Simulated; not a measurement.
# MgSe: a line through an energy map

Aim: follow the energy of MgSe (P6_3mc, No. 186; 4 atoms in the cell) along one coordinate, equal normal strain along x, y and z, with the other held at amplitude of mode 4 (57 cm⁻¹) = 0.000 Å.

Method: DFT PBE, scalar-relativistic, plane waves, PAW.

## 1. Starting point

It takes space group P6_3mc (No. 186, hexagonal). Conventional cell: a = 4.256 Å, b = 4.256 Å, c = 6.865 Å, α = 90.00°, β = 90.00°, γ = 120.00°. Mg (site symmetry 3m) has 4 Se at 2.59 to 2.60 Å as nearest neighbours. Se (site symmetry 3m) is surrounded by 4 Mg at 2.59 to 2.60 Å.

Coordinates:

```
CELL_PARAMETERS angstrom
4.25562 0.00000 0.00000
-2.12781 3.68547 0.00000
0.00000 0.00000 6.86482
ATOMIC_POSITIONS crystal
Mg 0.66667 0.33333 0.49810
Mg 0.33333 0.66667 0.99810
Se 0.66667 0.33333 0.87690
Se 0.33333 0.66667 0.37690
```

It goes back to an entry of the Materials Project, which need not be the stable form.

It is the result of an earlier relaxation at this level (volume 26.92 Å³/atom; gap on the mesh: 2.56 eV).

## 2. What is varied

The energy is mapped over a normal mode and a strain (zone-centre modes of the cell shown) (x along [1 0 0], y along [1 2 0], z along [0 0 1] of the conventional cell).

The axes are (1) amplitude of mode 4 (57 cm⁻¹), largest displacement in the unstrained cell: 7 values from −0.220 Å; (2) equal normal strain along x, y and z: 7 values from −2.50 %.

Nothing else is relaxed (the pattern is fixed in fractional coordinates). Energies count from the relaxed high-symmetry cell. Points are written as (first, second).

The modes come from a phonon run on the reference cell, made beforehand.

The patterns, per unit of each coordinate (Å):

```tsv
atom	x1	y1	z1
Mg1	0.980	0.000	0.000
Mg2	-0.980	0.000	0.000
Se3	-1.000	0.000	0.000
Se4	1.000	0.000	0.000
```

## 3. Point (0.000 Å, −2.50 %)

input.yaml reads:

```yaml
crystal:
  lattice:
    - [4.149225257, 0.0, 0.0]
    - [-2.0746126285, 3.5933344786, 0.0]
    - [0.0, 0.0, 6.6931982829]
  atoms:
    - { symbol: Mg, position: [0.6666666667, 0.3333333333, 0.4981001325] }
    - { symbol: Mg, position: [0.3333333333, 0.6666666667, 0.9981001325] }
    - { symbol: Se, position: [0.6666666667, 0.3333333333, 0.8768998675] }
    - { symbol: Se, position: [0.3333333333, 0.6666666667, 0.3768998675] }
basis:
  ecutwfc: 520.0
kpoints:
  mp_grid: { grid: [6, 6, 4] }
hamiltonian:
  xc: pbe
scf:
  occupations: { method: gaussian, width: 0.05 }
output:
  forces: true
  stress: true
  eigenvalues: true
```

Launch:

```console
> dft run input.yaml --threads 1 --pin off --max-ram 2048MiB --backend cpu --events-out ev --progress --plain --runs-dir out
```

Log:

```text
Warning: RAYON_NUM_THREADS=1 ignored (pool sized by the plan → 1); use --threads N
Engine: dft, aarch64-unknown-linux-gnu
Pseudopotentials: kind: paw
Pseudopotential: Mg, paw, valence charge 10, recommended cutoff 420 eV (normal), Mg.paw
Pseudopotential: Se, paw, valence charge 16, recommended cutoff 420 eV (normal), Se.paw
Functional definition: PBE
  parameter kappa = 0.804
  parameter beta = 0.06672455060314922
  exchange = pbe_x(kappa = kappa, mu = beta*pi^2/3)
  correlation = pbe_c(beta = beta)
Crystal: 4 atoms, lattice volume = 99.793 Å³
Basis set: ecut = 520 eV, 2719 PW (Γ), exchange–correlation on 64×64×100 points (8 copies of the dense FFT grid, shifted against one another)
Bands: 32, of which v1, the nominal top of the filled ones, is band 26 counted from 1 (25 counted from 0)
Symmetry: 12 space group operations
Space group: P63mc (ITA 186), of the structure as read, at distance tolerance 4.6e-5 Å
k-points: 21 of 144 (time reversal used)
Non-local potential: Mg, projectors of the file, l = 0: 3, l = 1: 2, l = 2: 1
Non-local potential: Se, projectors of the file, l = 0: 2, l = 1: 2, l = 2: 3, l = 3: 1
PAW form: soft (Blöchl's): semilocal exchange-correlation on the pseudo side does not see the compensation charge
PAW one-centre angular grid: Mg, 110 points (default); XC on 64 Gauss nodes
PAW one-centre angular grid: Se, 590 points (default); XC on 64 Gauss nodes
Initial density: superposition of atomic densities (neutral atoms: chi_scale 0, normalization atom), corrected by the library's trained network
Initial wavefunctions: pseudopotential atomic-orbital guess
Functional: x = pbe(κ = 0.804, μ = 0.2195149727645171), c = pbe(β = 0.06672455060314922)
SCF iter   1: F=—  HF=-14790.713222 eV  |F-HF|=—  |Δ(HF+E_count)|=         —  Δρ=4.89e-4  dr2=2.78e-4  ethr=1.77e-3  ⟨swp⟩=6.4  Hψ=2916  notcnv=0
preconditioner: auto → Resta (q_TF=auto, 2.447 Å⁻¹)  ε∞=3.1  [insulator: Δε(μ)=2.890 eV  Ē_g=10.253 eV  σ=0.050 eV  W_gap=1.00  n_scr=22 (ndim 8)  ℏωp=14.9 eV  f_vac=0.100  D(μ)=0.00/eV (n_scr^D=0)  ε∞_Penn≈3.1]
SCF iter   2: F=—  HF=-14790.712294 eV  |F-HF|=—  |Δ(HF+E_count)|=   9.28e-4  Δρ=3.17e-4  dr2=1.27e-4  ethr=5.36e-7  ⟨swp⟩=2.7  Hψ=1417  notcnv=0
SCF iter   3: F=—  HF=-14790.712256 eV  |F-HF|=—  |Δ(HF+E_count)|=   3.79e-5  Δρ=1.53e-4  dr2=2.34e-5  ethr=2.45e-7  ⟨swp⟩=2.0  Hψ=1135  notcnv=0
automatic band count: iteration 3 solves 31 bands in place of 32: the levels show a gap, and the empty bands left out lie too high to hold charge; the band table lists the bands solved (type scf.n_extra_bands for more)
SCF iter   4: F=—  HF=-14790.712300 eV  |F-HF|=—  |Δ(HF+E_count)|=   4.47e-5  Δρ=5.28e-5  dr2=2.16e-6  ethr=4.49e-8  ⟨swp⟩=2.0  Hψ=1139  notcnv=0
SCF iter   5: F=—  HF=-14790.712303 eV  |F-HF|=—  |Δ(HF+E_count)|=   2.70e-6  Δρ=2.70e-5  dr2=6.06e-7  ethr=4.16e-9  ⟨swp⟩=2.0  Hψ=1139  notcnv=0
SCF iter   6: F=-14790.712303 eV  HF=-14790.712303 eV  |F-HF|=1.60e-8  |Δ(HF+E_count)|=   1.79e-7  Δρ=3.75e-6  dr2=9.64e-9  ethr=1.92e-10  ⟨swp⟩=5.4  Hψ=2965  notcnv=0
SCF 1 converged in 6 iterations: F = -14790.712303 eV  dr2 = 9.64e-9
SCF converged after 6 iterations
Free energy (F): -14790.712303 eV
Harris-Foulkes:  -14790.712303 eV  (|F-HF|=1.60e-8)
Internal energy: -14790.712303 eV  (E = F + TS)
E sigma→0 (E₀):  -14790.712303 eV
Fermi energy:    6.185899 eV
--- Per-component energies (eV) ---
  E_band       = -1519.444597
  E_kinetic    = 393.918613
  E_local      = -8698.342473  (includes V_loc(G=0)·N_el)
  E_nonlocal   = -1002.778595
  E_hartree    = 3838.741887
  E_xc         = -269.383836
  E_vxc        = -275.075596  (∫ρ·V_xc dr)
  E_paw        = -4405.699292  (= ΣΔE_a)
  E_vpaw       = 385.351810  (= ΣTr[D̂ρ^β])
  E_aug_tail   = -0.000421  (compensation charges beyond the density's cutoff)
  E_ewald      = -4647.168186
  E_smearing   = -0.000000  (= −TS)
  E_closure    = -0.000000  (closes the sum)
  Σ components = -14790.712303   (vs F -14790.712303, Δ=0.00e0)
--- Forces (eV/Å), atoms counted from 1 ---
  atom   1  Mg    -0.00000000     0.00000000    -0.01057454
  atom   2  Mg     0.00000000    -0.00000000    -0.01057454
  atom   3  Se     0.00000000     0.00000000     0.01052760
  atom   4  Se    -0.00000000    -0.00000000     0.01052760
  max |Σ_I F_I| component: 9.39e-5 eV/Å
--- Stress (GPa, compression-positive) ---
        4.063379       0.000000       0.000000
        0.000000       4.063379      -0.000000
        0.000000      -0.000000       3.956915
  P = ⅓ Tr σ = 4.0279 GPa (40.279 kbar)
--- Band table (eV; the first three rows and the last of 21) ---
  k-point 0: bands = ["-69.5836", "-69.5836", "-40.8456", "-40.8456", "-40.8455", "-40.8455", "-40.8453", "-40.8448", "-40.8402", "-40.8402", "-40.8401", "-40.8401", "-36.3416", "-36.3392", "-36.3378", "-36.3378", "-36.3374", "-36.3374", "-7.1204", "-6.4610", "1.2949", "4.1996", "4.1996", "4.6640", "4.6640", "4.7384", "7.6333", "8.8163", "11.6476", "11.6476", "12.2459"]
  k-point 1: bands = ["-69.5836", "-69.5836", "-40.8456", "-40.8456", "-40.8455", "-40.8455", "-40.8452", "-40.8449", "-40.8402", "-40.8402", "-40.8401", "-40.8401", "-36.3412", "-36.3395", "-36.3378", "-36.3378", "-36.3375", "-36.3375", "-7.0352", "-6.5712", "1.6570", "3.9157", "4.2630", "4.2630", "4.5911", "4.5911", "8.4160", "8.9663", "11.6279", "11.6279", "11.8749"]
  k-point 2: bands = ["-69.5836", "-69.5836", "-40.8456", "-40.8456", "-40.8456", "-40.8456", "-40.8451", "-40.8451", "-40.8401", "-40.8401", "-40.8401", "-40.8401", "-36.3404", "-36.3404", "-36.3376", "-36.3376", "-36.3376", "-36.3376", "-6.8155", "-6.8155", "2.6287", "2.6287", "4.4223", "4.4223", "4.4223", "4.4223", "9.1344", "9.1344", "11.8293", "11.8293", "11.8293"]
  k-point 20: bands = ["-69.5836", "-69.5836", "-40.8453", "-40.8453", "-40.8452", "-40.8452", "-40.8450", "-40.8450", "-40.8402", "-40.8402", "-40.8401", "-40.8401", "-36.3406", "-36.3406", "-36.3388", "-36.3388", "-36.3386", "-36.3386", "-6.3280", "-6.3280", "1.7337", "1.7337", "2.6254", "2.6254", "4.1497", "4.1497", "9.8715", "9.8715", "10.7839", "10.7839", "12.8694"]
```

It took 7.2 s on 1 thread of Arm Neoverse V1, shared host; peak memory 0.35 GiB.

Energy on the map's scale: 94 meV.

## 4. Grid point (0.000 Å, −1.67 %)

input.yaml, as its differences from that of step 3:

```diff
@@ -2,5 +2,5 @@
   lattice:
-    - [4.149225257, 0.0, 0.0]
-    - [-2.0746126285, 3.5933344786, 0.0]
-    - [0.0, 0.0, 6.6931982829]
+    - [4.1845468669, 0.0, 0.0]
+    - [-2.0922734334, 3.62392389, 0.0]
+    - [0.0, 0.0, 6.7501762785]
   atoms:
```

Launch:

```console
> dft run input.yaml --threads 1 --pin off --max-ram 2048MiB --backend cpu --events-out ev --progress --plain --runs-dir out
```

Log:

```text
Warning: RAYON_NUM_THREADS=1 ignored (pool sized by the plan → 1); use --threads N
[... 9 set-up lines as earlier in the session ...]
Crystal: 4 atoms, lattice volume = 102.363 Å³
Basis set: ecut = 520 eV, 2755 PW (Γ), exchange–correlation on 64×64×108 points (8 copies of the dense FFT grid, shifted against one another)
Bands: 32, of which v1, the nominal top of the filled ones, is band 26 counted from 1 (25 counted from 0)
[... 1 set-up line as earlier in the session ...]
Space group: P63mc (ITA 186), of the structure as read, at distance tolerance 4.7e-5 Å
k-points: 21 of 144 (time reversal used)
[... 8 set-up lines as earlier in the session ...]
SCF iter   1: F=—  HF=-14790.766041 eV  |F-HF|=—  |Δ(HF+E_count)|=         —  Δρ=5.37e-4  dr2=3.49e-4  ethr=1.77e-3  ⟨swp⟩=6.3  Hψ=2864  notcnv=0
preconditioner: auto → Resta (q_TF=auto, 2.437 Å⁻¹)  ε∞=3.1  [insulator: Δε(μ)=2.775 eV  Ē_g=10.139 eV  σ=0.050 eV  W_gap=1.00  n_scr=22 (ndim 8)  ℏωp=14.7 eV  f_vac=0.108  D(μ)=0.00/eV (n_scr^D=0)  ε∞_Penn≈3.1]
SCF iter   2: F=—  HF=-14790.764920 eV  |F-HF|=—  |Δ(HF+E_count)|=   1.12e-3  Δρ=3.53e-4  dr2=1.70e-4  ethr=6.72e-7  ⟨swp⟩=2.9  Hψ=1419  notcnv=0
SCF iter   3: F=—  HF=-14790.764869 eV  |F-HF|=—  |Δ(HF+E_count)|=   5.13e-5  Δρ=1.72e-4  dr2=3.21e-5  ethr=3.27e-7  ⟨swp⟩=2.0  Hψ=1137  notcnv=0
automatic band count: iteration 3 solves 31 bands in place of 32: the levels show a gap, and the empty bands left out lie too high to hold charge; the band table lists the bands solved (type scf.n_extra_bands for more)
SCF iter   4: F=—  HF=-14790.764859 eV  |F-HF|=—  |Δ(HF+E_count)|=   9.11e-6  Δρ=6.11e-5  dr2=3.05e-6  ethr=6.16e-8  ⟨swp⟩=3.0  Hψ=1181  notcnv=0
SCF iter   5: F=—  HF=-14790.764863 eV  |F-HF|=—  |Δ(HF+E_count)|=   3.81e-6  Δρ=3.16e-5  dr2=8.50e-7  ethr=5.87e-9  ⟨swp⟩=3.0  Hψ=1181  notcnv=0
SCF iter   6: F=-14790.764863 eV  HF=-14790.764863 eV  |F-HF|=1.78e-8  |Δ(HF+E_count)|=   1.64e-7  Δρ=4.42e-6  dr2=1.31e-8  ethr=1.92e-10  ⟨swp⟩=5.5  Hψ=3115  notcnv=0
SCF 1 converged in 6 iterations: F = -14790.764863 eV  dr2 = 1.31e-8
SCF converged after 6 iterations
Free energy (F): -14790.764863 eV
Harris-Foulkes:  -14790.764863 eV  (|F-HF|=1.78e-8)
Internal energy: -14790.764863 eV  (E = F + TS)
E sigma→0 (E₀):  -14790.764863 eV
Fermi energy:    5.878690 eV
--- Per-component energies (eV) ---
  E_band       = -1532.570048
  E_kinetic    = 392.798569
  E_local      = -8763.216631  (includes V_loc(G=0)·N_el)
  E_nonlocal   = -1002.613013
  E_hartree    = 3865.131877
  E_xc         = -268.825669
  E_vxc        = -274.333483  (∫ρ·V_xc dr)
  E_paw        = -4406.097972  (= ΣΔE_a)
  E_vpaw       = 384.533126  (= ΣTr[D̂ρ^β])
  E_aug_tail   = -0.000417  (compensation charges beyond the density's cutoff)
  E_ewald      = -4607.941606
  E_smearing   = -0.000000  (= −TS)
  E_closure    = -0.000000  (closes the sum)
  Σ components = -14790.764863   (vs F -14790.764863, Δ=0.00e0)
--- Forces (eV/Å), atoms counted from 1 ---
  atom   1  Mg     0.00000000     0.00000000    -0.00757757
  atom   2  Mg    -0.00000000    -0.00000000    -0.00757757
  atom   3  Se     0.00000000     0.00000000     0.00752239
  atom   4  Se    -0.00000000    -0.00000000     0.00752239
  max |Σ_I F_I| component: 1.10e-4 eV/Å
--- Stress (GPa, compression-positive) ---
        2.579624       0.000000      -0.000000
        0.000000       2.579624      -0.000000
        0.000000       0.000000       2.505273
  P = ⅓ Tr σ = 2.5548 GPa (25.548 kbar)
--- Band table (eV; the first three rows and the last of 21) ---
  k-point 0: bands = ["-69.8925", "-69.8924", "-41.0920", "-41.0920", "-41.0919", "-41.0919", "-41.0917", "-41.0912", "-41.0870", "-41.0870", "-41.0869", "-41.0869", "-36.6500", "-36.6479", "-36.6465", "-36.6465", "-36.6461", "-36.6461", "-7.2812", "-6.6597", "1.1413", "3.9646", "3.9646", "4.4164", "4.4164", "4.4884", "7.2690", "8.4910", "11.3469", "11.3469", "11.9310"]
  k-point 1: bands = ["-69.8924", "-69.8924", "-41.0920", "-41.0920", "-41.0919", "-41.0919", "-41.0916", "-41.0913", "-41.0870", "-41.0870", "-41.0869", "-41.0869", "-36.6497", "-36.6482", "-36.6464", "-36.6464", "-36.6462", "-36.6462", "-7.2005", "-6.7629", "1.4902", "3.6818", "4.0263", "4.0263", "4.3455", "4.3455", "8.0454", "8.6348", "11.3323", "11.3323", "11.5542"]
  k-point 2: bands = ["-69.8924", "-69.8924", "-41.0920", "-41.0920", "-41.0920", "-41.0920", "-41.0914", "-41.0914", "-41.0870", "-41.0870", "-41.0870", "-41.0870", "-36.6490", "-36.6490", "-36.6463", "-36.6463", "-36.6463", "-36.6463", "-6.9927", "-6.9927", "2.4301", "2.4301", "4.1813", "4.1813", "4.1813", "4.1813", "8.7784", "8.7784", "11.5329", "11.5329", "11.5329"]
  k-point 20: bands = ["-69.8924", "-69.8924", "-41.0918", "-41.0918", "-41.0916", "-41.0916", "-41.0914", "-41.0914", "-41.0870", "-41.0870", "-41.0870", "-41.0870", "-36.6491", "-36.6491", "-36.6474", "-36.6474", "-36.6471", "-36.6471", "-6.5349", "-6.5349", "1.5577", "1.5577", "2.4492", "2.4492", "3.9147", "3.9147", "9.5733", "9.5733", "10.5110", "10.5110", "12.4630"]
```

Wall time 7.8 s (1 thread of Arm Neoverse V1, shared host); peak memory 0.35 GiB.

On the map this point reads 41 meV.

## 5. Variant: mp_grid.grid [3, 3, 2], xc rpbe, dispersion d4

input.yaml, as its differences from that of step 4:

```diff
@@ -13,5 +13,6 @@
 kpoints:
-  mp_grid: { grid: [6, 6, 4] }
+  mp_grid: { grid: [3, 3, 2] }
 hamiltonian:
-  xc: pbe
+  xc: rpbe
+  dispersion: d4
 scf:
@@ -20,3 +21,3 @@
   forces: true
+  eigenvalues: true
   stress: true
-  eigenvalues: true
```

Launch:

```console
> dft run input.yaml --threads 1 --pin off --max-ram 2048MiB --backend cpu --events-out ev --progress --plain --runs-dir out
```

Log:

```text
Warning: RAYON_NUM_THREADS=1 ignored (pool sized by the plan → 1); use --threads N
[... 4 set-up lines as earlier in the session ...]
Functional definition: RPBE
[... 2 set-up lines as earlier in the session ...]
  exchange = rpbe_x(kappa = kappa, mu = beta*pi^2/3)
[... 1 set-up line as earlier in the session ...]
Crystal: 4 atoms, lattice volume = 102.363 Å³
Basis set: ecut = 520 eV, 2755 PW (Γ), exchange–correlation on 64×64×108 points (8 copies of the dense FFT grid, shifted against one another)
Bands: 32, of which v1, the nominal top of the filled ones, is band 26 counted from 1 (25 counted from 0)
[... 2 set-up lines as earlier in the session ...]
k-points: 6 of 18
[... 3 set-up lines as earlier in the session ...]
PAW frozen core: Mg, regenerated for the run's functional, and the local potential with it (the file was generated under x = pbe(κ = 0.804, μ = 0.2195149727645171), c = pbe(β = 0.06672455060314922))
PAW frozen core: Se, regenerated for the run's functional, and the local potential with it (the file was generated under x = pbe(κ = 0.804, μ = 0.2195149727645171), c = pbe(β = 0.06672455060314922))
[... 4 set-up lines as earlier in the session ...]
Functional: x = rpbe, c = pbe(β = 0.06672455060314922)
SCF iter   1: F=—  HF=-14810.108406 eV  |F-HF|=—  |Δ(HF+E_count)|=         —  Δρ=2.84e-3  dr2=9.27e-3  ethr=1.77e-3  ⟨swp⟩=6.7  Hψ=819  notcnv=0
preconditioner: auto → Resta (q_TF=auto, 2.437 Å⁻¹)  ε∞=3.0  [insulator: Δε(μ)=2.981 eV  Ē_g=10.333 eV  σ=0.050 eV  W_gap=1.00  n_scr=22 (ndim 8)  ℏωp=14.7 eV  f_vac=0.108  D(μ)=0.00/eV (n_scr^D=0)  ε∞_Penn≈3.0]
SCF iter   2: F=—  HF=-14810.105427 eV  |F-HF|=—  |Δ(HF+E_count)|=   2.98e-3  Δρ=1.39e-3  dr2=2.13e-3  ethr=1.78e-5  ⟨swp⟩=2.3  Hψ=395  notcnv=0  defer=5
SCF iter   3: F=—  HF=-14810.105694 eV  |F-HF|=—  |Δ(HF+E_count)|=   2.67e-4  Δρ=5.54e-4  dr2=4.21e-4  ethr=4.10e-6  ⟨swp⟩=3.0  Hψ=335  notcnv=0  defer=2
automatic band count: iteration 3 solves 31 bands in place of 32: the levels show a gap, and the empty bands left out lie too high to hold charge; the band table lists the bands solved (type scf.n_extra_bands for more)
SCF iter   4: F=—  HF=-14810.105977 eV  |F-HF|=—  |Δ(HF+E_count)|=   2.84e-4  Δρ=1.53e-4  dr2=2.77e-5  ethr=8.10e-7  ⟨swp⟩=2.0  Hψ=229  notcnv=0  defer=2
SCF iter   5: F=—  HF=-14810.106027 eV  |F-HF|=—  |Δ(HF+E_count)|=   5.02e-5  Δρ=5.84e-5  dr2=5.38e-6  ethr=5.33e-8  ⟨swp⟩=2.0  Hψ=229  notcnv=0  defer=2
SCF iter   6: F=—  HF=-14810.106054 eV  |F-HF|=—  |Δ(HF+E_count)|=   2.64e-5  Δρ=1.49e-5  dr2=4.07e-7  ethr=1.03e-8  ⟨swp⟩=2.0  Hψ=229  notcnv=0  defer=2
SCF iter   7: F=-14810.106056 eV  HF=-14810.106056 eV  |F-HF|=3.73e-8  |Δ(HF+E_count)|=   1.96e-6  Δρ=3.77e-6  dr2=1.71e-8  ethr=1.92e-10  ⟨swp⟩=8.8  Hψ=829  notcnv=0
SCF 1 converged in 7 iterations: F = -14810.106056 eV  dr2 = 1.71e-8
SCF converged after 7 iterations
Free energy (F): -14810.106056 eV
Harris-Foulkes:  -14810.106056 eV  (|F-HF|=3.73e-8)
Internal energy: -14810.106056 eV  (E = F + TS)
E sigma→0 (E₀):  -14810.106056 eV
Fermi energy:    6.120393 eV
--- Per-component energies (eV) ---
  E_band       = -1524.006500
  E_kinetic    = 393.167543
  E_local      = -8763.210008  (includes V_loc(G=0)·N_el)
  E_nonlocal   = -1006.350751
  E_hartree    = 3868.094706
  E_xc         = -269.680298
  E_vxc        = -274.478583  (∫ρ·V_xc dr)
  E_paw        = -4421.835627  (= ΣΔE_a)
  E_vpaw       = 390.683366  (= ΣTr[D̂ρ^β])
  E_aug_tail   = -0.000407  (compensation charges beyond the density's cutoff)
  E_ewald      = -4607.941606
  E_disp       = -1.749324  (pairwise vdW)
  E_core_change = -0.600282  (= ΣΔE_core)
  E_smearing   = -0.000000  (= −TS)
  E_closure    = -0.000000  (closes the sum)
  Σ components = -14810.106056   (vs F -14810.106056, Δ=0.00e0)
--- Forces (eV/Å), atoms counted from 1 ---
  atom   1  Mg     0.00000000     0.00000000    -0.02179650
  atom   2  Mg    -0.00000000    -0.00000000    -0.02179650
  atom   3  Se     0.00000000     0.00000000     0.02173545
  atom   4  Se    -0.00000000    -0.00000000     0.02173545
  max |Σ_I F_I| component: 1.22e-4 eV/Å
--- Stress (GPa, compression-positive) ---
        1.259682       0.000000       0.000000
        0.000000       1.259682       0.000000
        0.000000       0.000000       0.277023
  P = ⅓ Tr σ = 0.9321 GPa (9.321 kbar)
--- Band table (eV; the first three rows and the last of 6) ---
  k-point 0: bands = ["-69.9738", "-69.9738", "-40.8518", "-40.8514", "-40.8475", "-40.8475", "-40.8473", "-40.8473", "-40.8418", "-40.8418", "-40.8418", "-40.8418", "-36.5468", "-36.5448", "-36.5415", "-36.5415", "-36.5411", "-36.5411", "-7.0934", "-6.4719", "1.3202", "4.1030", "4.1030", "4.5525", "4.5525", "4.6259", "7.6149", "8.7830", "11.5699", "11.5699", "12.1471"]
  k-point 1: bands = ["-69.9738", "-69.9738", "-40.8516", "-40.8516", "-40.8474", "-40.8474", "-40.8474", "-40.8474", "-40.8418", "-40.8418", "-40.8418", "-40.8418", "-36.5458", "-36.5458", "-36.5413", "-36.5413", "-36.5413", "-36.5413", "-6.8049", "-6.8049", "2.6061", "2.6061", "4.3187", "4.3187", "4.3187", "4.3187", "9.0863", "9.0863", "11.7477", "11.7477", "11.7477"]
  k-point 2: bands = ["-69.9738", "-69.9738", "-40.8516", "-40.8514", "-40.8475", "-40.8474", "-40.8473", "-40.8472", "-40.8418", "-40.8418", "-40.8417", "-40.8417", "-36.5463", "-36.5451", "-36.5426", "-36.5423", "-36.5418", "-36.5414", "-6.6961", "-6.3134", "1.9090", "2.2427", "2.5690", "3.5301", "4.0900", "4.2766", "9.2514", "9.5958", "10.3154", "11.8289", "11.9729"]
  k-point 5: bands = ["-69.9738", "-69.9738", "-40.8515", "-40.8515", "-40.8474", "-40.8474", "-40.8472", "-40.8472", "-40.8417", "-40.8417", "-40.8417", "-40.8417", "-36.5458", "-36.5458", "-36.5425", "-36.5425", "-36.5421", "-36.5421", "-6.3479", "-6.3479", "1.7315", "1.7315", "2.6189", "2.6189", "4.0557", "4.0557", "9.8211", "9.8211", "10.8040", "10.8040", "12.7114"]
```

Run time: 2.7 s. Hardware: 1 thread of Arm Neoverse V1, shared host; peak memory 0.31 GiB.

```tsv
run	ending	energy change	pressure (GPa)	gap (eV)	force (eV/Å)	cycles	time
step 4	converged	-	2.6	2.78	0.01	6	7.8 s
variant	converged	not comparable	0.9	2.99	0.02	7	2.7 s
```

After a change of functional the difference of the totals has no physical meaning; the pressure goes from 2.6 to 0.9 GPa and the gap on the mesh goes from 2.78 to 2.99 eV. The k-point mesh and dispersion term changed too. Cost: 7 SCF cycles against 6, 2.7 s against 7.8 s.

[end of part 1 of 2]
